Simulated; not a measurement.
# GeH₂ (singlet): inputs that go wrong at distance Ge1–H3 = 2.917 Å

3 inputs are run for GeH₂ (singlet) as typed; the log has to tell whether the result can be used and what must change.

Program: an electronic-structure code, Gaussian basis. Level of theory: the settings change from run to run. These are calculated values, not measurements.

## 1. The geometry

The geometry derives from a PBE0/def2-TZVP stationary point (not a proven minimum). One bond is set to the value named and the two fragments are kept rigid. No spin-orbit coupling is included. The filled d shell of Ge counts as core when cores are frozen.

3 atoms, charge 0, spin multiplicity 1.

Atoms are counted from 1 here; the program's logs count them from 0.

Bond lengths: Ge1–H2 1.594 Å.

## 2. Try 1

Contents of in.yaml:

```yaml
crystal:
  periodic: [false, false, false]
  atoms:
    - {symbol: Ge, position_ang: [0.000000, -0.042824, -0.012700]}
    - {symbol: H, position_ang: [0.000000, 1.078026, -1.146188]}
    - {symbol: H, position_ang: [0.000000, 2.008200, 2.061472]}
basis:
  gaussian: {orbitals: def2-mTZVP}
magnetization: {spin_polarized: false, initial_magnetization: 1}
hamiltonian: {xc: {name: PBE}}
correlation: {method: ccsdt, electrons: outside_noble_gas}
output: {forces: true}
```

On the command line:

```console
$ dft run in.yaml --threads 1 --pin off --events-out ev --progress --plain --max-ram 2393MiB
```

Log:

```text
Error: a molecule whose nuclei and cores have a total charge of 34 cannot have a net charge of 0 together with 1 unpaired electrons
```

Run time: 0.03 s. Hardware: 1 thread of Intel Xeon Platinum 8488C, shared host.

**Diagnosis.** The run was refused. The number of unpaired electrons doesn't fit the electron count. Fix: make charge and initial_magnetization agree.

## 3. Try 2

Contents of in.yaml:

```yaml
crystal:
  periodic: [false, false, false]
  atoms:
    - {symbol: Ge, position_ang: [0.000000, -0.042824, -0.012700]}
    - {symbol: H, position_ang: [0.000000, 1.078026, -1.146188]}
    - {symbol: H, position_ang: [0.000000, 2.008200, 2.061472]}
basis:
  gaussian: {orbitals: cc-pVDZ, fitting: {mean_field: def2-universal-jkfit}}
correlation: {method: sc_nevpt2, electrons: outside_noble_gas, active_space: {window: {electrons: 2, orbitals: 2}, places: [1, 2]}}
scf: {lower_state_search: full}
```

Launched as before.

Log:

```text
Error: invalid value for `correlation.active_space`: name one of window, places and ras
```

It took 0.03 s on 1 thread of Intel Xeon Platinum 8488C, shared host.

What is wrong: The run was refused. The active space is defined twice. To mend it, keep one definition.

## 4. Try 3

Contents of in.yaml:

```yaml
crystal:
  periodic: [false, false, false]
  atoms:
    - {symbol: Ge, position_ang: [0.000000, -0.042824, -0.012700]}
    - {symbol: H, position_ang: [0.000000, 1.078026, -1.146188]}
    - {symbol: H, position_ang: [0.000000, 2.008200, 2.061472]}
basis:
  gaussian: {orbitals: def2-SVPD}
correlation: {active_space: {ras: {orbitals: [3, 0, 37], electrons: 7, max_holes: 2, max_particles: 2}, fixed_orbitals: true}}
```

The command is unchanged.

Log:

```text
Functional definition: HF
  name "HF"
  cite "Fock, Z. Phys. 61, 126 (1930) doi:10.1007/BF01340294"
  parent pbe
  exchange = exact_x
  correlation = 0
527 factors; integrals over basis functions are off by at most 1.1e-3 eV
mean field evaluation 1: about -56492.0817 eV, gradient 1.3e1 eV
mean field evaluation 2: about -56492.0860 eV, gradient 1.3e1 eV
mean field evaluation 4: about -56493.3115 eV, gradient 1.8e0 eV
mean field evaluation 8: about -56493.3262 eV, gradient 1.2e-1 eV
mean field evaluation 16: about -56486.6155 eV, gradient 8.0e0 eV
mean field evaluation 32: about -56486.6155 eV, gradient 8.0e0 eV
mean field -56493.32651180 eV, -2076.0914567566 hartree, gradient 1.5e-6 eV, S^2 0.000000; 3 other end points of the search recorded, 0 dependent functions left out
reference -56493.32651180 eV, -2076.0914567566 hartree; 17, 17 occupied and 37, 37 virtual orbitals, 527 factors
Error: 7 electrons in 40 orbitals form no window around the highest filled level of the reference
```

It took 0.57 s on 1 thread of Intel Xeon Platinum 8488C, shared host.

**Diagnosis.** The run stopped with an error. The electron count of the restricted space is wrong. To mend it, count the correlated electrons again.

## 5. How the runs ended

| try | level | ended | cause | time |
| --- | --- | --- | --- | --- |
| 1 | CCSDT/def2-mTZVP | refused | the number of unpaired electrons doesn't fit the electron count | 0.03 s |
| 2 | NEVPT2(2,2)/cc-pVDZ | refused | the active space is defined twice | 0.03 s |
| 3 | CISD/def2-SVPD | stopped by an error | the electron count of the restricted space is wrong | 0.57 s |

2 refused, 1 stopped by an error.
